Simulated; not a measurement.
# C₃H₈Cl₃HfN: single points with varied inputs

How do the results and run time of C₃H₈Cl₃HfN respond when the settings are drawn wide?

Method: the settings change from run to run; program: unnamed code, Gaussian basis.

**1. The geometry**

The structure was relaxed beforehand with PBE0-D4 in a triple-zeta def2 set. Hf takes a core potential in def2 sets; no spin-orbit term is included.

SMILES `CC(C)[NH][Hf]([Cl])([Cl])[Cl]`, 16 atoms, charge 0, spin multiplicity 1.

Atoms are counted from 1 here; the program's logs count them from 0.

Bond lengths: C1–C2 1.518 Å, C1–H9 1.094 Å, C1–H10 1.095 Å, C1–H11 1.091 Å, C2–C3 1.520 Å, C2–N4 1.459 Å, C2–H12 1.099 Å, C3–H13 1.093 Å, C3–H14 1.093 Å, C3–H15 1.093 Å, N4–Hf5 1.992 Å, N4–H16 1.016 Å, Hf5–Cl6 2.348 Å, Hf5–Cl7 2.349 Å, Hf5–Cl8 2.337 Å. Angles: C2–C1–H9 111.4°, C2–C1–H10 110.8°, C2–C1–H11 110.6°, H9–C1–H10 108.9°, H9–C1–H11 107.5°, H10–C1–H11 107.4°, C1–C2–C3 111.4°, C1–C2–N4 109.9°, C1–C2–H12 108.0°, C3–C2–N4 110.8°, C3–C2–H12 108.4°, N4–C2–H12 108.3°, C2–C3–H13 110.7°, C2–C3–H14 111.2°, C2–C3–H15 110.3°, H13–C3–H14 107.9°, H13–C3–H15 108.5°, H14–C3–H15 108.2° and more.

**2. RPBE/def2-SVPD**

Set apart from the defaults: charge -1, multiplicity 2, atoms shaken by 0.03 Å, relativity set to none, high accuracy.

in.yaml

```yaml
crystal:
  periodic: [false, false, false]
  atoms:
    - {symbol: C, position_ang: [0.845602, 1.137634, 0.485215]}
    - {symbol: C, position_ang: [0.548177, -0.296392, 0.745667]}
    - {symbol: C, position_ang: [1.554251, -1.334473, 0.133529]}
    - {symbol: N, position_ang: [-0.794758, -0.592013, 0.195212]}
    - {symbol: Hf, position_ang: [-2.135228, 0.452882, -0.843178]}
    - {symbol: Cl, position_ang: [-2.813929, 2.277078, 0.508800]}
    - {symbol: Cl, position_ang: [-1.222245, 1.204221, -2.829476]}
    - {symbol: Cl, position_ang: [-3.936337, -1.002070, -1.256582]}
    - {symbol: H, position_ang: [0.124612, 1.829876, 0.941934]}
    - {symbol: H, position_ang: [0.928999, 1.320893, -0.683502]}
    - {symbol: H, position_ang: [1.841590, 1.405597, 0.892869]}
    - {symbol: H, position_ang: [0.500044, -0.463084, 1.746013]}
    - {symbol: H, position_ang: [2.567022, -1.056098, 0.570464]}
    - {symbol: H, position_ang: [1.339158, -2.262193, 0.337385]}
    - {symbol: H, position_ang: [1.623743, -1.105913, -0.997516]}
    - {symbol: H, position_ang: [-1.057218, -1.600319, 0.299549]}
basis:
  gaussian: {orbitals: def2-SVPD}
total_charge: -1
magnetization: {spin_polarized: true, initial_magnetization: 1}
hamiltonian: {xc: {name: RPBE}, pseudopotentials: {relativity: none}}
accuracy: high
output: {forces: true}
```

Started as:

```
> dft run in.yaml --threads 5 --pin off --events-out ev --progress --plain --max-ram 66560MiB --backend cpu
```

The log of the run, shortened:

```text
Functional definition: RPBE
  name "RPBE"
  cite "Hammer, Hansen & Nørskov, Phys. Rev. B 59, 7413 (1999) doi:10.1103/PhysRevB.59.7413"
  cite "Perdew, Burke & Ernzerhof, Phys. Rev. Lett. 77, 3865 (1996) doi:10.1103/PhysRevLett.77.3865"
[...]
5225 factors; integrals over basis functions are off by at most 3.7e-9 eV
[...]
mean field -43596.85527092 eV, -1602.1548801966 hartree, gradient 4.5e-8 eV, S^2 0.752913; 10 other end points of the search recorded, 0 dependent functions left out
[...]
reference -43596.85527584 eV, -1602.1548803774 hartree; 49, 48 occupied and 211, 212 virtual orbitals, 5225 factors
Total energy: -43596.85527584 eV, -1602.1548803774 hartree
Atom 0 at     0.845602     1.137634     0.485215 Å, force     1.529559     1.215404    -2.130751 eV/Å
Atom 1 at     0.548177    -0.296392     0.745667 Å, force    -0.894776    -1.563437    -3.838034 eV/Å
Atom 2 at     1.554251    -1.334473     0.133529 Å, force     2.560311     7.789329    -1.862717 eV/Å
Atom 3 at    -0.794758    -0.592013     0.195212 Å, force     0.004671    -1.045087     0.316554 eV/Å
Atom 4 at    -2.135228     0.452882    -0.843178 Å, force    -0.276829     0.352507     0.712437 eV/Å
Atom 5 at    -2.813929     2.277078     0.508800 Å, force    -0.505155     1.184834     0.791200 eV/Å
Atom 6 at    -1.222245     1.204221    -2.829476 Å, force     0.924364     0.783681    -2.084016 eV/Å
Atom 7 at    -3.936337    -1.002070    -1.256582 Å, force    -1.156494    -1.196280    -0.181387 eV/Å
Atom 8 at     0.124612     1.829876     0.941934 Å, force    -0.316270     0.021088    -0.081966 eV/Å
Atom 9 at     0.928999     1.320893    -0.683502 Å, force    -0.321670    -0.112926     1.907916 eV/Å
Atom 10 at     1.841590     1.405597     0.892869 Å, force     0.145913     0.041459     0.066457 eV/Å
Atom 11 at     0.500044    -0.463084     1.746013 Å, force     0.008240    -0.604797     4.032963 eV/Å
Atom 12 at     2.567022    -1.056098     0.570464 Å, force    -0.406549    -0.500355    -0.324195 eV/Å
Atom 13 at     1.339158    -2.262193     0.337385 Å, force    -1.541206    -5.874360     1.187670 eV/Å
Atom 14 at     1.623743    -1.105913    -0.997516 Å, force    -0.136957    -0.588378     1.212328 eV/Å
Atom 15 at    -1.057218    -1.600319     0.299549 Å, force     0.382848     0.097319     0.275541 eV/Å
Dipole moment:     0.473052    -0.107034     0.198604 e Å
```

Run time: 43 s. Hardware: 5 threads of AMD EPYC 7R13, shared host; peak memory 2.6 GiB.

Largest force 8.408 eV/Å, ⟨S²⟩ 0.753.

**3. SVWN5/def2-mTZVPP**

Set apart from the defaults: coordinates scaled by 0.92.

in.yaml

```yaml
crystal:
  periodic: [false, false, false]
  atoms:
    - {symbol: C, position_ang: [0.799941, 1.051728, 0.411208]}
    - {symbol: C, position_ang: [0.486184, -0.289856, 0.639763]}
    - {symbol: C, position_ang: [1.446900, -1.140915, 0.083818]}
    - {symbol: N, position_ang: [-0.733430, -0.562853, 0.149749]}
    - {symbol: Hf, position_ang: [-1.968931, 0.424570, -0.775885]}
    - {symbol: Cl, position_ang: [-2.607569, 2.097637, 0.432590]}
    - {symbol: Cl, position_ang: [-1.085525, 1.145980, -2.610976]}
    - {symbol: Cl, position_ang: [-3.581946, -0.945051, -1.156191]}
    - {symbol: H, position_ang: [0.124277, 1.664824, 0.835159]}
    - {symbol: H, position_ang: [0.843035, 1.245602, -0.576510]}
    - {symbol: H, position_ang: [1.697656, 1.275538, 0.800999]}
    - {symbol: H, position_ang: [0.466724, -0.439531, 1.639460]}
    - {symbol: H, position_ang: [2.352937, -0.963113, 0.481620]}
    - {symbol: H, position_ang: [1.219334, -2.105592, 0.253720]}
    - {symbol: H, position_ang: [1.501831, -1.002330, -0.910680]}
    - {symbol: H, position_ang: [-0.961416, -1.456647, 0.302166]}
basis:
  gaussian: {orbitals: def2-mTZVPP}
hamiltonian: {xc: {name: SVWN5}}
output: {forces: true}
```

The command is unchanged.

The log of the run, shortened:

```text
Functional definition: SVWN5
  name "SVWN5"
  cite "Dirac, Proc. Camb. Phil. Soc. 26, 376 (1930) doi:10.1017/S0305004100016108"
  cite "Slater, Phys. Rev. 81, 385 (1951) doi:10.1103/PhysRev.81.385"
  cite "Vosko, Wilk & Nusair, Can. J. Phys. 58, 1200 (1980) doi:10.1139/p80-159"
[...]
2284 factors; their error is unknown
[...]
mean field -43446.28706591 eV, -1596.6216007211 hartree, gradient 1.9e-5 eV, S^2 0.000000; 0 other end points of the search recorded, 0 dependent functions left out
[...]
reference -43446.28711086 eV, -1596.6216023731 hartree; 48, 48 occupied and 190, 190 virtual orbitals, 2284 factors
Total energy: -43446.28711086 eV, -1596.6216023731 hartree
Atom 0 at     0.799941     1.051728     0.411208 Å, force     0.099102     0.296313     0.221786 eV/Å
Atom 1 at     0.486184    -0.289856     0.639763 Å, force     0.389470     0.053261     0.084357 eV/Å
[...]
Atom 6 at    -1.085525     1.145980    -2.610976 Å, force     1.846241     1.459200    -3.788460 eV/Å
Atom 7 at    -3.581946    -0.945051    -1.156191 Å, force    -3.363802    -2.863835    -0.790529 eV/Å
Atom 8 at     0.124277     1.664824     0.835159 Å, force    -2.705990     2.634100     1.703740 eV/Å
Atom 9 at     0.843035     1.245602    -0.576510 Å, force     0.214255     0.862489    -4.046103 eV/Å
Atom 10 at     1.697656     1.275538     0.800999 Å, force     3.704697     1.084229     1.553947 eV/Å
Atom 11 at     0.466724    -0.439531     1.639460 Å, force     0.004359    -0.593681     4.192690 eV/Å
Atom 12 at     2.352937    -0.963113     0.481620 Å, force     3.783471     0.621490     1.542194 eV/Å
Atom 13 at     1.219334    -2.105592     0.253720 Å, force    -0.818047    -4.001394     0.623489 eV/Å
Atom 14 at     1.501831    -1.002330    -0.910680 Å, force     0.269039     0.532442    -4.130031 eV/Å
Atom 15 at    -0.961416    -1.456647     0.302166 Å, force    -1.479649    -4.985159     0.732805 eV/Å
Dipole moment:     0.472265    -0.350611     0.333534 e Å
```

Run time: 2.5 s. Hardware: 5 threads of AMD EPYC 7R13, shared host.

Largest force 5.251 eV/Å, dipole 3.25 D.

**4. PBE0/def2-mTZVPP**

This run has unrestricted orbitals, high accuracy.

in.yaml

```yaml
crystal:
  periodic: [false, false, false]
  atoms:
    - {symbol: C, position_ang: [0.869501, 1.143182, 0.446965]}
    - {symbol: C, position_ang: [0.528461, -0.315060, 0.695394]}
    - {symbol: C, position_ang: [1.572717, -1.240125, 0.091106]}
    - {symbol: N, position_ang: [-0.797206, -0.611797, 0.162770]}
    - {symbol: Hf, position_ang: [-2.140143, 0.461489, -0.843353]}
    - {symbol: Cl, position_ang: [-2.834315, 2.280041, 0.470206]}
    - {symbol: Cl, position_ang: [-1.179919, 1.245631, -2.838017]}
    - {symbol: Cl, position_ang: [-3.893419, -1.027229, -1.256729]}
    - {symbol: H, position_ang: [0.135084, 1.809591, 0.907782]}
    - {symbol: H, position_ang: [0.916342, 1.353915, -0.626641]}
    - {symbol: H, position_ang: [1.845278, 1.386455, 0.870651]}
    - {symbol: H, position_ang: [0.507308, -0.477751, 1.782021]}
    - {symbol: H, position_ang: [2.557540, -1.046862, 0.523500]}
    - {symbol: H, position_ang: [1.325363, -2.288687, 0.275783]}
    - {symbol: H, position_ang: [1.632425, -1.089489, -0.989870]}
    - {symbol: H, position_ang: [-1.045017, -1.583312, 0.328441]}
basis:
  gaussian: {orbitals: def2-mTZVPP}
magnetization: {spin_polarized: true, initial_magnetization: 0}
hamiltonian: {xc: {name: PBE0}}
accuracy: high
```

Launched as before.

The log of the run:

```text
Functional definition: PBE0
  name "PBE0"
  cite "Adamo & Barone, J. Chem. Phys. 110, 6158 (1999) doi:10.1063/1.478522"
  cite "Perdew, Burke & Ernzerhof, Phys. Rev. Lett. 77, 3865 (1996) doi:10.1103/PhysRevLett.77.3865"
  parent pbe
  parameter a = 0.25
  parameter kappa = 0.804
  parameter beta = 0.06672455060314922
  exchange = (1 - a)*pbe_x(kappa = kappa, mu = beta*pi^2/3) + a*exact_x
  correlation = pbe_c(beta = beta)
5006 factors; integrals over basis functions are off by at most 1.0e-7 eV
mean field evaluation 1: about -43585.2365 eV, gradient 5.4e1 eV
mean field evaluation 2: about -43541.4428 eV, gradient 1.1e2 eV
mean field evaluation 4: about -43597.8119 eV, gradient 6.7e0 eV
mean field evaluation 8: about -43598.0550 eV, gradient 6.7e-1 eV
mean field evaluation 16: about -43598.0574 eV, gradient 2.6e-4 eV
mean field -43598.05736055 eV, -1602.1990561754 hartree, gradient 1.6e-8 eV, S^2 0.000000; 0 other end points of the search recorded, 0 dependent functions left out
reference -43598.05736394 eV, -1602.1990563002 hartree; 48, 48 occupied and 190, 190 virtual orbitals, 5006 factors
Total energy: -43598.05736394 eV, -1602.1990563002 hartree
```

It took 23 s on 5 threads of AMD EPYC 7R13, shared host; peak memory 2.7 GiB.

⟨S²⟩ 0.000.

**5. LC-wPBE/def2-SVP**

Options: density fitting with def2-universal-jkfit.

Edit in.yaml of step 4 so:

```diff
@@ -20,5 +20,3 @@
 basis:
-  gaussian: {orbitals: def2-mTZVPP}
-magnetization: {spin_polarized: true, initial_magnetization: 0}
-hamiltonian: {xc: {name: PBE0}}
-accuracy: high
+  gaussian: {orbitals: def2-SVP, fitting: {mean_field: def2-universal-jkfit}}
+hamiltonian: {xc: {name: LC-wPBE}}
```

Launched as before.

The log of the run, shortened:

```text
Functional definition: LC-wPBE
  name "LC-wPBE"
  cite "Vydrov & Scuseria, J. Chem. Phys. 125, 234109 (2006) doi:10.1063/1.2409292"
  cite "Heyd & Scuseria, J. Chem. Phys. 120, 7274 (2004) doi:10.1063/1.1668634"
  cite "Ernzerhof & Perdew, J. Chem. Phys. 109, 3313 (1998) doi:10.1063/1.476928"
  cite "Perdew, Burke & Ernzerhof, Phys. Rev. Lett. 77, 3865 (1996) doi:10.1103/PhysRevLett.77.3865"
  parent pbe
[...]
1057 factors; integrals over basis functions are off by at most 2.3e-1 eV
1057 factors; integrals over basis functions are off by at most 3.7e-6 eV
[...]
mean field -43586.38760241 eV, -1601.7702004738 hartree, gradient 3.5e-5 eV, S^2 0.000000; 0 other end points of the search recorded, 0 dependent functions left out
reference -43586.38760242 eV, -1601.7702004743 hartree; 48, 48 occupied and 134, 134 virtual orbitals, 1057 factors
Total energy: -43586.38760242 eV, -1601.7702004743 hartree
```

It took 2.5 s on 5 threads of AMD EPYC 7R13, shared host.

[end of part 1 of 2]
